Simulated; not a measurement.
# O on a Si(100) slab cut from the P6_3/mmc phase: a line through an energy map, part 2 of 4

One line of a two-coordinate grid on O on a Si(100) slab cut from the P6_3/mmc phase (8 atoms of substrate and one adsorbate in a 1 × 1 cell): position of O9 along the second surface vector, from above Si7 is varied, at position of O9 along the first surface vector, from above Si7 = 0.500.

DFT PBE+D3(BJ), scalar-relativistic, plane waves, PAW. The steps go on from the part before.

## 4. Point (3/6, 1/6) of the map's two axes

input.yaml

```yaml
crystal:
  lattice:
    - [3.8155170162, 0.0, 0.0]
    - [0.0, 6.3129357571, 0.0]
    - [0.0, 0.0, 21.2318711493]
  atoms:
    - { symbol: Si, position: [0.0, 0.9369021391, 0.188396019] }
    - { symbol: Si, position: [0.0, 0.5630978609, 0.188396019] }
    - { symbol: Si, position: [0.5, 0.4369021391, 0.240272977] }
    - { symbol: Si, position: [0.5, 0.0630978609, 0.240272977] }
    - { symbol: Si, position: [0.5, 0.9332664458, 0.3446595289] }
    - { symbol: Si, position: [0.5, 0.5667335542, 0.3446595289] }
    - { symbol: Si, position: [0.0, 0.4266292824, 0.3877129383] }
    - { symbol: Si, position: [0.0, 0.0733707176, 0.3877129383] }
    - { symbol: O, position: [0.5, 0.593295949, 0.4913307488], spin: 2.0 }
basis:
  ecutwfc: 420
kpoints:
  mp_grid: { grid: [7, 4, 1] }
hamiltonian:
  xc: pbe
  pseudopotentials: { kind: paw, paw: { folder: soft_1 } }
  dispersion: d3bj
scf:
  occupations: { method: gaussian, width: 0.05 }
output:
  forces: true
  eigenvalues: true
  populations: true
magnetization:
  spin_polarized: true
efield:
  axis: 3
  dipole_correction: true
  ramp_width: 0.04
```

Launch:

```console
$ dft run input.yaml --threads 1 --pin off --max-ram 3072MiB --backend cpu --events-out ev --progress --plain --runs-dir out
```

Log:

```text
[... 70 lines left out ...]
SCF 1 converged in 39 iterations: F = -5647.361067 eV  dr2 = 6.99e-9
at 4 of the mixer's solves, the last at iteration 23, it left a direction of its history that read negative out of its fit and stepped the other way along it
this state was not tested for a lower state beside it, because the mixer in use, unlike msr1, does not test its closes by its own steps (another_mixer; see scf.mixing.algorithm and scf.lower_state_search)
SCF converged after 39 iterations
Magnetization: 1.5979 μB (19.7989 up, 18.2011 down)
Absolute magnetization: 2.0416 μB (∫|ρ↑−ρ↓|, with the PAW one-centre terms)
Spin contamination: 0.1572 ħ² per cell (⟨S²⟩ above its minimum at these occupations)
Per-site moments (μB) at R_I (Å): [(-0.031573374405761606, 0.9662894392582477), (0.014329269507714045, 0.9662894392582477), (-0.0021645995370286036, 0.9662894392582477), (0.008170540233540528, 0.9662894392582477), (-0.0009361513839575709, 0.9458234923736633), (0.006642346089391716, 0.9458234923736633), (-0.009891648545630667, 0.9199156829064458), (0.05296605559425101, 0.9199156829064458), (1.47574091831549, 1.2771905105142807)]
Free energy (F): -5647.361067 eV
Harris-Foulkes:  -5647.361067 eV  (|F-HF|=1.16e-9)
Internal energy: -5647.357500 eV  (E = F + TS)
E sigma→0 (E₀):  -5647.359284 eV
Entropy (-TS):   -0.003566 eV (-0.396 meV/atom)
Fermi energy:    -1.888825 eV
Dipole field:    D = -0.099163 V/Å  (p = -0.280259 e·Å, saw-weighted, corrected)
Work function:   Φ+ = 6.8102 eV   Φ− = 4.7048 eV
Levels:          The Fermi level and band energies are counted from a zero that moves with the ramp; work functions are not
--- Per-component energies (eV) ---
  E_band       = -265.985095
  E_kinetic    = 477.922592
  E_local      = -8422.352329  (includes V_loc(G=0)·N_el)
  E_nonlocal   = 235.973440
  E_hartree    = 3979.672274
  E_xc         = -515.667370
  E_vxc        = -462.671821  (∫ρ·V_xc dr)
  E_paw        = -4252.474426  (= ΣΔE_a)
  E_vpaw       = -52.800492  (= ΣTr[D̂ρ^β])
  E_aug_tail   = 0.001019  (compensation charges beyond the density's cutoff)
  E_efield     = 0.013896  (sawtooth field / dipole correction)
  E_vefield    = -1.400715  (∫n·V_field dr)
  E_ewald      = 2851.735910
  E_disp       = -2.182506  (pairwise vdW)
  E_smearing   = -0.003566  (= −TS)
  E_closure    = -0.000000  (closes the sum)
  Σ components = -5647.361067   (vs F -5647.361067, Δ=0.00e0)
--- Forces (eV/Å), atoms counted from 1 ---
  atom   1  Si     0.00000000    -0.73212723     0.56687458
  atom   2  Si     0.00000000     0.73851688     0.60660317
  atom   3  Si     0.00000000     0.00478655    -0.61086844
  atom   4  Si     0.00000000     0.04910195    -0.68486416
  atom   5  Si     0.00000000     0.01495881     0.12704172
  atom   6  Si     0.00000000     0.01404917     0.06047093
  atom   7  Si     0.00000000     0.63725224     0.85286520
  atom   8  Si     0.00000000    -0.38937058     0.13932283
  atom   9  O      0.00000000    -0.33717292    -1.05742850
  max |Σ_I F_I| component: 1.73e-5 eV/Å
--- Band table (eV; the first three rows and the last of 24) ---
  k-point 0 ↑: bands = ["-19.0931", "-13.5907", "-12.2616", "-11.2134", "-9.8071", "-9.2133", "-8.7454", "-6.2439", "-5.7381", "-5.0241", "-4.6184", "-4.3866", "-3.8179", "-3.7393", "-3.5290", "-2.9690", "-2.9302", "-2.7271", "-2.0063", "-1.7393", "-1.3884", "-0.6489", "-0.1694", "0.4627", "1.1536", "1.1541", "1.2209", "1.4090", "1.5437"]
  k-point 1 ↑: bands = ["-19.0930", "-13.3891", "-12.0719", "-11.8828", "-10.6048", "-8.3685", "-7.8500", "-6.3941", "-5.7135", "-4.9841", "-4.4583", "-4.0731", "-3.9681", "-3.8075", "-3.6300", "-3.4049", "-3.2586", "-2.7669", "-2.3503", "-1.9833", "-1.3595", "-0.4867", "-0.2243", "-0.0098", "0.5193", "1.0576", "1.3281", "1.6679", "2.1260"]
  k-point 2 ↑: bands = ["-19.0929", "-12.8550", "-12.7333", "-11.5558", "-11.4255", "-7.5057", "-7.3704", "-5.9653", "-5.9467", "-5.1437", "-4.3601", "-4.1394", "-4.0945", "-3.9549", "-3.7517", "-3.6460", "-2.9841", "-2.9192", "-2.8882", "-2.6225", "-1.1100", "-0.5611", "0.0162", "0.1555", "0.3711", "0.6994", "1.2601", "1.4056", "2.5670"]
  k-point 11 ↓: bands = ["-16.5159", "-11.3860", "-11.3500", "-10.6034", "-10.1885", "-8.9239", "-8.9115", "-8.1882", "-8.1788", "-4.9464", "-4.8374", "-4.3750", "-4.3465", "-4.0460", "-3.9589", "-3.0664", "-2.5326", "-2.2443", "-2.0755", "-1.5960", "-1.3741", "-0.9704", "-0.1275", "0.0603", "0.5136", "0.5846", "1.4950", "1.7798", "2.8931"]
--- Löwdin populations: 9 sites ---
  site symbol       q [e]    m [muB]
     0     Si      3.9799    -0.1070
     1     Si      3.9772     0.0596
     2     Si      3.9416    -0.0095
     3     Si      3.9278     0.0177
     4     Si      3.9162    -0.0161
     5     Si      3.8955     0.0081
     6     Si      3.7552    -0.0841
     7     Si      3.8701     0.1876
     8      O      6.2875     1.5389
  spilling = 0.011813 (of n_electrons = 38.000000)
```

Wall time 48 s (1 thread of Intel Xeon 6975P-C (Granite Rapids), shared host); peak memory 0.71 GiB.

Read from this run: work function 6.81 eV (top face), 4.70 eV (bottom face); dipole along +c -0.280 e·Å per cell.

## 5. Point (3/6, 2/6) of the map's two axes

Changes to input.yaml since step 4:

```diff
@@ -14,3 +14,3 @@
     - { symbol: Si, position: [0.0, 0.0733707176, 0.3877129383] }
-    - { symbol: O, position: [0.5, 0.593295949, 0.4913307488], spin: 2.0 }
+    - { symbol: O, position: [0.5, 0.7599626157, 0.4913307488], spin: 2.0 }
 basis:
```

Launch:

```console
$ dft run input.yaml --threads 1 --pin off --max-ram 3072MiB --backend cpu --events-out ev --progress --plain --runs-dir out
```

Log:

```text
Warning: RAYON_NUM_THREADS=1 ignored (pool sized by the plan → 1); use --threads N
[... 9 set-up lines as earlier in the session ...]
Crystal: 9 atoms, lattice volume = 511.414 Å³
Basis set: ecut = 420 eV, 10035 PW (Γ), exchange–correlation on 54×90×288 points (8 copies of the dense FFT grid, shifted against one another)
Bands: 29, of which v1, the nominal top of the filled ones, is band 19 counted from 1 (18 counted from 0)
[... 1 set-up line as earlier in the session ...]
k-points: 12 of 28 (time reversal used)
[... 5 set-up lines as earlier in the session ...]
Starting moments: Σ|m| = 2 μB on 1 of 9 sites
[... 2 set-up lines as earlier in the session ...]
SCF iter   1: F=—  HF=-5649.397470 eV  |F-HF|=—  |Δ(HF+E_count)|=         —  Δρ=4.93e-2 (↑1.36e-2 ↓4.93e-2)  dr2=4.06e1  dr2_m=2.53e0  M=0.245 μB ∫|m|=0.520 μB  β_m=0.30  ethr=3.10e-3  p=0.000 e·Å  D=1.45e-7 V/Å  ΔV_dip=-0.00 eV  dr2_dipole=1.21e1  V_vac-E_F(+/−)=6.88/6.88 eV  ⟨swp⟩=12.2  Hψ=5469  notcnv=0  defer=5
efield: sawtooth ramp at fractional position 0.8199 (placed from the atoms, in the widest stretch of the axis that holds none; the zero of the levels goes with the place), width 0.0400; the density the first Hamiltonian is built on has a dipole p = 0.000 e·Å; the dipole correction subtracts the counter field D = 1.45e-7 V/Å, which shifts the + side's vacuum level by -0.00 eV against the − side's; the planar-averaged density in the ramp window peaks in size at 2.9e-7 e/Å³
preconditioner: auto → LDOS  [metal: Δε(μ)=0.012 eV  Ē_g=7.315 eV  σ=0.050 eV  W_gap=0.14  n_scr=38 (ndim 8)  ℏωp=9.9 eV  f_vac=0.551  D(μ)=6.94/eV (n_scr^D=28)]
spin=Collinear: LDOS preconditioning applied to the charge; magnetization (m = ρ↑ − ρ↓) channel mixes plain (no charge-response kernel on spin).
SCF iter   2: F=—  HF=-5648.279023 eV  |F-HF|=—  |Δ(HF+E_count)|=    1.12e0  Δρ=3.57e-2 (↑1.13e-2 ↓3.57e-2)  dr2=2.93e1  dr2_m=9.25e-1  M=0.344 μB ∫|m|=0.553 μB  β_m=0.30  ethr=3.10e-3  p=-0.095 e·Å  D=-3.37e-2 V/Å  ΔV_dip=0.72 eV  dr2_dipole=8.97e0  V_vac-E_F(+/−)=7.20/6.49 eV  ⟨swp⟩=2.0  Hψ=1089  notcnv=0  defer=42  κ⁻¹=1.0e0(r=1)
SCF iter   3: F=—  HF=-5652.214297 eV  |F-HF|=—  |Δ(HF+E_count)|=    3.94e0  Δρ=5.09e-2 (↑5.09e-2 ↓4.56e-2)  dr2=1.45e2  dr2_m=1.86e-1  M=1.143 μB ∫|m|=1.194 μB  β_m=1.00  ethr=3.10e-3  p=-0.573 e·Å  D=-2.03e-1 V/Å  ΔV_dip=4.30 eV  dr2_dipole=4.16e1  V_vac-E_F(+/−)=7.58/3.27 eV  ⟨swp⟩=4.1  Hψ=1776  notcnv=0  defer=55  κ⁻¹=1.0e-3(r=2)
SCF iter   4: F=—  HF=-5647.108761 eV  |F-HF|=—  |Δ(HF+E_count)|=    5.11e0  Δρ=3.17e-2 (↑7.78e-3 ↓3.17e-2)  dr2=1.12e1  dr2_m=1.73e0  M=2.337 μB ∫|m|=2.471 μB  β_m=1.00  ethr=3.10e-3  p=-0.316 e·Å  D=-1.12e-1 V/Å  ΔV_dip=2.38 eV  dr2_dipole=3.09e0  V_vac-E_F(+/−)=7.29/4.92 eV  ⟨swp⟩=3.2  Hψ=1643  notcnv=0  defer=83  κ⁻¹=5.7e-4(r=3)
SCF iter   5: F=—  HF=-5647.517012 eV  |F-HF|=—  |Δ(HF+E_count)|=   4.08e-1  Δρ=2.21e-2 (↑9.63e-3 ↓2.21e-2)  dr2=1.81e1  dr2_m=1.99e-1  M=2.610 μB ∫|m|=2.916 μB  β_m=1.00  ethr=3.10e-3  p=-0.297 e·Å  D=-1.05e-1 V/Å  ΔV_dip=2.23 eV  dr2_dipole=5.13e0  V_vac-E_F(+/−)=7.01/4.78 eV  ⟨swp⟩=2.1  Hψ=1274  notcnv=0  defer=74  κ⁻¹=2.5e-5(r=4)
SCF iter   6: F=—  HF=-5647.353355 eV  |F-HF|=—  |Δ(HF+E_count)|=   1.64e-1  Δρ=1.60e-2 (↑1.43e-2 ↓1.60e-2)  dr2=1.68e1  dr2_m=3.92e-3  M=2.586 μB ∫|m|=2.962 μB  β_m=1.20  ethr=3.10e-3  p=-0.265 e·Å  D=-9.37e-2 V/Å  ΔV_dip=1.99 eV  dr2_dipole=4.78e0  V_vac-E_F(+/−)=6.77/4.78 eV  ⟨swp⟩=1.5  Hψ=770  notcnv=0  defer=74
Mixer restart at iter 6: flushing history
spin-set hold released at iteration 6 (site moments contracting): the magnetisation degrees of freedom join the quasi-Newton model from the next iteration; the mixer history was flushed
SCF iter   7: F=—  HF=-5646.905182 eV  |F-HF|=—  |Δ(HF+E_count)|=   4.48e-1  Δρ=1.31e-2 (↑1.31e-2 ↓8.02e-3)  dr2=8.83e0  dr2_m=3.43e-2  M=2.371 μB ∫|m|=2.739 μB  β_m=0.57  ethr=3.10e-3  p=-0.224 e·Å  D=-7.94e-2 V/Å  ΔV_dip=1.69 eV  dr2_dipole=2.60e0  V_vac-E_F(+/−)=6.51/4.82 eV  ⟨swp⟩=1.5  Hψ=703  notcnv=0  defer=74
density mixer auto → msr1: a metal under ldos (density of states about μ 0.90 of a free-electron gas's, 38 screened modes)
SCF iter   8: F=—  HF=-5647.778441 eV  |F-HF|=—  |Δ(HF+E_count)|=   8.73e-1  Δρ=4.82e-2 (↑7.15e-3 ↓4.82e-2)  dr2=3.07e1  dr2_m=3.47e0  M=0.335 μB ∫|m|=0.786 μB  β_m=0.22  ethr=3.10e-3  p=-0.122 e·Å  D=-4.31e-2 V/Å  ΔV_dip=0.91 eV  dr2_dipole=8.84e0  V_vac-E_F(+/−)=6.28/5.36 eV  ⟨swp⟩=2.3  Hψ=1249  notcnv=0  defer=73  recentre
SCF iter   9: F=—  HF=-5647.049238 eV  |F-HF|=—  |Δ(HF+E_count)|=   7.29e-1  Δρ=1.04e-2 (↑7.91e-3 ↓1.04e-2)  dr2=6.11e0  dr2_m=1.06e-2  M=2.269 μB ∫|m|=2.548 μB  β_m=0.39  ethr=3.10e-3  p=-0.239 e·Å  D=-8.45e-2 V/Å  ΔV_dip=1.79 eV  dr2_dipole=1.73e0  V_vac-E_F(+/−)=6.61/4.82 eV  ⟨swp⟩=2.2  Hψ=1228  notcnv=0  defer=71
[... 47 lines left out ...]
SCF iter  57: F=-5647.171576 eV  HF=-5647.171731 eV  |F-HF|=1.55e-4  |Δ(HF+E_count)|=   3.96e-5  Δρ=1.57e-4 (↑2.47e-5 ↓1.57e-4)  dr2=1.67e-4  dr2_m=2.94e-5  M=1.578 μB ∫|m|=1.925 μB  β_m=1.00  ethr=9.94e-8  p=-0.268 e·Å  D=-9.47e-2 V/Å  ΔV_dip=2.01 eV  dr2_dipole=3.52e-5  V_vac-E_F(+/−)=6.70/4.68 eV  ⟨swp⟩=3.4  Hψ=1573  notcnv=0  defer=76
SCF iter  58: F=-5647.171106 eV  HF=-5647.171792 eV  |F-HF|=6.87e-4  |Δ(HF+E_count)|=   6.17e-5  Δρ=2.72e-4 (↑3.63e-5 ↓2.72e-4)  dr2=6.54e-4  dr2_m=7.99e-5  M=1.576 μB ∫|m|=1.929 μB  ethr=9.94e-8  p=-0.268 e·Å  D=-9.49e-2 V/Å  ΔV_dip=2.02 eV  dr2_dipole=1.47e-4  V_vac-E_F(+/−)=6.70/4.68 eV  ⟨swp⟩=13.3  Hψ=4642  notcnv=0
Mixer restart at iter 58: flushing history
iteration 58: the SCF's residuals had fallen too slowly under its mixing. It goes on by minimising its free energy, and can end on another state than longer mixing would; under `scf.algorithm: density_mixing` no SCF does so, but by `scf.convergence.dm_fallback`
SCF iter  59: F=—  HF=-5647.171852 eV  |F-HF|=—  |Δ(HF+E_count)|=   5.94e-5  Δρ=8.85e-5 (↑4.65e-5 ↓8.85e-5)  dr2=1.87e-4  dr2_m=1.15e-5  M=1.574 μB ∫|m|=1.923 μB  ethr=9.94e-8  p=-0.268 e·Å  D=-9.48e-2 V/Å  ΔV_dip=2.01 eV  dr2_dipole=1.41e-5  V_vac-E_F(+/−)=6.70/4.69 eV  ⟨swp⟩=9.8  Hψ=5952  notcnv=0
SCF iter  60: F=—  HF=-5647.171929 eV  |F-HF|=—  |Δ(HF+E_count)|=   7.73e-5  Δρ=5.34e-5 (↑5.34e-5 ↓1.57e-5)  dr2=5.16e-6  dr2_m=4.62e-6  M=1.568 μB ∫|m|=1.921 μB  ethr=9.94e-8  p=-0.269 e·Å  D=-9.51e-2 V/Å  ΔV_dip=2.02 eV  dr2_dipole=2.04e-8  V_vac-E_F(+/−)=6.71/4.69 eV  ⟨swp⟩=7.5  Hψ=3704  notcnv=0
SCF iter  61: F=—  HF=-5647.172160 eV  |F-HF|=—  |Δ(HF+E_count)|=   2.31e-4  Δρ=2.46e-5 (↑1.96e-5 ↓2.46e-5)  dr2=5.58e-6  dr2_m=5.30e-7  M=1.548 μB ∫|m|=1.924 μB  ethr=1.36e-8  p=-0.272 e·Å  D=-9.62e-2 V/Å  ΔV_dip=2.04 eV  dr2_dipole=4.41e-9  V_vac-E_F(+/−)=6.74/4.70 eV  ⟨swp⟩=7.8  Hψ=3896  notcnv=0
SCF iter  62: F=—  HF=-5647.172160 eV  |F-HF|=—  |Δ(HF+E_count)|=   2.33e-7  Δρ=6.32e-6 (↑6.32e-6 ↓5.90e-6)  dr2=2.94e-6  dr2_m=1.20e-7  M=1.548 μB ∫|m|=1.924 μB  ethr=1.36e-8  p=-0.272 e·Å  D=-9.64e-2 V/Å  ΔV_dip=2.05 eV  dr2_dipole=1.48e-6  V_vac-E_F(+/−)=6.74/4.69 eV  ⟨swp⟩=3.8  Hψ=2436  notcnv=0
SCF iter  63: F=—  HF=-5647.172160 eV  |F-HF|=—  |Δ(HF+E_count)|=   2.17e-7  Δρ=1.60e-6 (↑1.40e-6 ↓1.60e-6)  dr2=1.55e-7  dr2_m=6.39e-9  M=1.548 μB ∫|m|=1.923 μB  ethr=7.74e-9  p=-0.272 e·Å  D=-9.63e-2 V/Å  ΔV_dip=2.04 eV  dr2_dipole=7.17e-8  V_vac-E_F(+/−)=6.74/4.70 eV  ⟨swp⟩=1.2  Hψ=1569  notcnv=0
SCF iter  64: F=-5647.172160 eV  HF=-5647.172160 eV  |F-HF|=2.44e-9  |Δ(HF+E_count)|=   1.29e-8  Δρ=6.42e-7 (↑6.14e-7 ↓6.42e-7)  dr2=3.82e-9  dr2_m=1.64e-9  M=1.548 μB ∫|m|=1.923 μB  ethr=2.63e-10  p=-0.272 e·Å  D=-9.63e-2 V/Å  ΔV_dip=2.04 eV  dr2_dipole=3.96e-10  V_vac-E_F(+/−)=6.74/4.70 eV  ⟨swp⟩=4.0  Hψ=2828  notcnv=0
SCF iter  65: F=-5647.172160 eV  HF=-5647.172160 eV  |F-HF|=2.48e-9  |Δ(HF+E_count)|=  2.73e-12  Δρ=6.43e-7 (↑6.14e-7 ↓6.43e-7)  dr2=3.84e-9  dr2_m=1.64e-9  M=1.548 μB ∫|m|=1.923 μB  ethr=1.00e-11  p=-0.272 e·Å  D=-9.63e-2 V/Å  ΔV_dip=2.04 eV  dr2_dipole=3.98e-10  V_vac-E_F(+/−)=6.74/4.70 eV  ⟨swp⟩=1.8  Hψ=2471  notcnv=0
SCF 1 converged in 65 iterations: F = -5647.172160 eV  dr2 = 3.84e-9
at 15 of the mixer's solves, the last at iteration 57, it left a direction of its history that read negative out of its fit and stepped the other way along it
SCF converged after 65 iterations
Stability not told: the lowest value that the SCF's own minimisation read on its close, 5.5e-2 (residual 2.8e-3), is positive but too near zero to vouch for directions that it does not look along, and a probe of this close did not settle it: no lower mode is shown, and none is ruled out
Magnetization: 1.5479 μB (19.7740 up, 18.2260 down)
Absolute magnetization: 1.9247 μB (∫|ρ↑−ρ↓|, with the PAW one-centre terms)
Spin contamination: 0.2128 ħ² per cell (⟨S²⟩ above its minimum at these occupations)
Per-site moments (μB) at R_I (Å): [(-0.0091572525810082, 0.9662894392582477), (-0.02126604974158609, 0.9662894392582477), (-0.0028246934612728395, 0.9662894392582477), (-0.002253208359130626, 0.9662894392582477), (0.0018277754975026808, 0.9458234923736633), (-0.005105206957338034, 0.9458234923736633), (0.01639987296660985, 0.9199156829064458), (0.0012107923287419432, 0.9199156829064458), (1.6103459772215791, 1.3615377751950253)]
Free energy (F): -5647.172160 eV
Harris-Foulkes:  -5647.172160 eV  (|F-HF|=2.48e-9)
Internal energy: -5647.169483 eV  (E = F + TS)
E sigma→0 (E₀):  -5647.170821 eV
Entropy (-TS):   -0.002677 eV (-0.297 meV/atom)
Fermi energy:    -1.859094 eV
Dipole field:    D = -0.096263 V/Å  (p = -0.272065 e·Å, saw-weighted, corrected)
Work function:   Φ+ = 6.7393 eV   Φ− = 4.6954 eV
Levels:          The Fermi level and band energies are counted from a zero that moves with the ramp; work functions are not
--- Per-component energies (eV) ---
  E_band       = -265.040419
  E_kinetic    = 477.752457
  E_local      = -8411.897053  (includes V_loc(G=0)·N_el)
  E_nonlocal   = 236.249273
  E_hartree    = 3974.823362
  E_xc         = -515.502121
  E_vxc        = -462.436496  (∫ρ·V_xc dr)
  E_paw        = -4252.633743  (= ΣΔE_a)
  E_vpaw       = -52.995497  (= ΣTr[D̂ρ^β])
  E_aug_tail   = 0.001016  (compensation charges beyond the density's cutoff)
  E_efield     = 0.013095  (sawtooth field / dipole correction)
  E_vefield    = -1.360549  (∫n·V_field dr)
  E_ewald      = 2846.208451
  E_disp       = -2.184221  (pairwise vdW)
  E_smearing   = -0.002677  (= −TS)
  E_closure    = -0.000000  (closes the sum)
  Σ components = -5647.172160   (vs F -5647.172160, Δ=0.00e0)
--- Forces (eV/Å), atoms counted from 1 ---
  atom   1  Si     0.00000000    -0.79092428     0.61056764
  atom   2  Si     0.00000000     0.79587383     0.60307296
  atom   3  Si     0.00000000    -0.04206886    -0.60590342
  atom   4  Si     0.00000000     0.02095298    -0.68735108
  atom   5  Si     0.00000000    -0.07215242     0.19348172
  atom   6  Si     0.00000000     0.02616651     0.19679692
  atom   7  Si     0.00000000     0.37508060     0.11841229
  atom   8  Si     0.00000000    -0.36777248     0.23245845
  atom   9  O      0.00000000     0.05483889    -0.66154778
  max |Σ_I F_I| component: 1.23e-5 eV/Å
--- Band table (eV; the first three rows and the last of 24) ---
  k-point 0 ↑: bands = ["-19.3390", "-13.5156", "-12.2023", "-11.1454", "-9.7505", "-9.1335", "-8.6849", "-6.1534", "-5.7021", "-5.0043", "-4.6967", "-4.4397", "-4.3009", "-3.6258", "-3.5223", "-2.8834", "-2.8544", "-2.6757", "-1.9617", "-1.6300", "-1.5071", "-0.5757", "-0.1270", "0.4303", "1.2098", "1.2334", "1.2867", "1.5442", "1.6006"]
  k-point 1 ↑: bands = ["-19.3389", "-13.3142", "-12.0127", "-11.8108", "-10.5470", "-8.3007", "-7.7793", "-6.3347", "-5.6269", "-5.0165", "-4.6607", "-4.3112", "-3.9878", "-3.8426", "-3.4646", "-3.3682", "-3.2338", "-2.7685", "-2.3064", "-1.9348", "-1.3871", "-0.4066", "-0.1884", "0.0379", "0.5498", "1.1277", "1.3616", "1.7148", "2.2071"]
  k-point 2 ↑: bands = ["-19.3388", "-12.7823", "-12.6575", "-11.4996", "-11.3645", "-7.4479", "-7.2974", "-5.8796", "-5.8771", "-5.1853", "-4.6393", "-4.2546", "-4.0910", "-3.9322", "-3.8019", "-3.4790", "-2.9426", "-2.8820", "-2.8352", "-2.6936", "-1.0714", "-0.5898", "0.1190", "0.2054", "0.3973", "0.7603", "1.3097", "1.4922", "2.6107"]
  k-point 11 ↓: bands = ["-16.5330", "-11.3196", "-11.2988", "-10.5469", "-10.1567", "-8.8722", "-8.8601", "-8.1450", "-8.1279", "-4.8948", "-4.7886", "-4.2964", "-4.2921", "-4.0078", "-3.9122", "-2.7027", "-2.5114", "-2.3312", "-2.0606", "-1.7692", "-1.5024", "-1.1183", "-0.0926", "0.1314", "0.6106", "0.6277", "1.6176", "1.6359", "2.9011"]
--- Löwdin populations: 9 sites ---
  site symbol       q [e]    m [muB]
     0     Si      3.9779    -0.0216
     1     Si      3.9756    -0.0672
     2     Si      3.9383    -0.0059
     3     Si      3.9346    -0.0056
     4     Si      3.8958    -0.0013
     5     Si      3.8899    -0.0134
     6     Si      3.8299     0.0401
     7     Si      3.8584    -0.0340
     8      O      6.2558     1.6578
  spilling = 0.011678 (of n_electrons = 38.000000)
```

Run time: 3.1 min. Hardware: 1 thread of Intel Xeon 6975P-C (Granite Rapids), shared host; peak memory 1.1 GiB.

Read from this run: work function 6.74 eV (top face), 4.70 eV (bottom face); dipole along +c -0.272 e·Å per cell.

(Continued in part 3 of 4.)
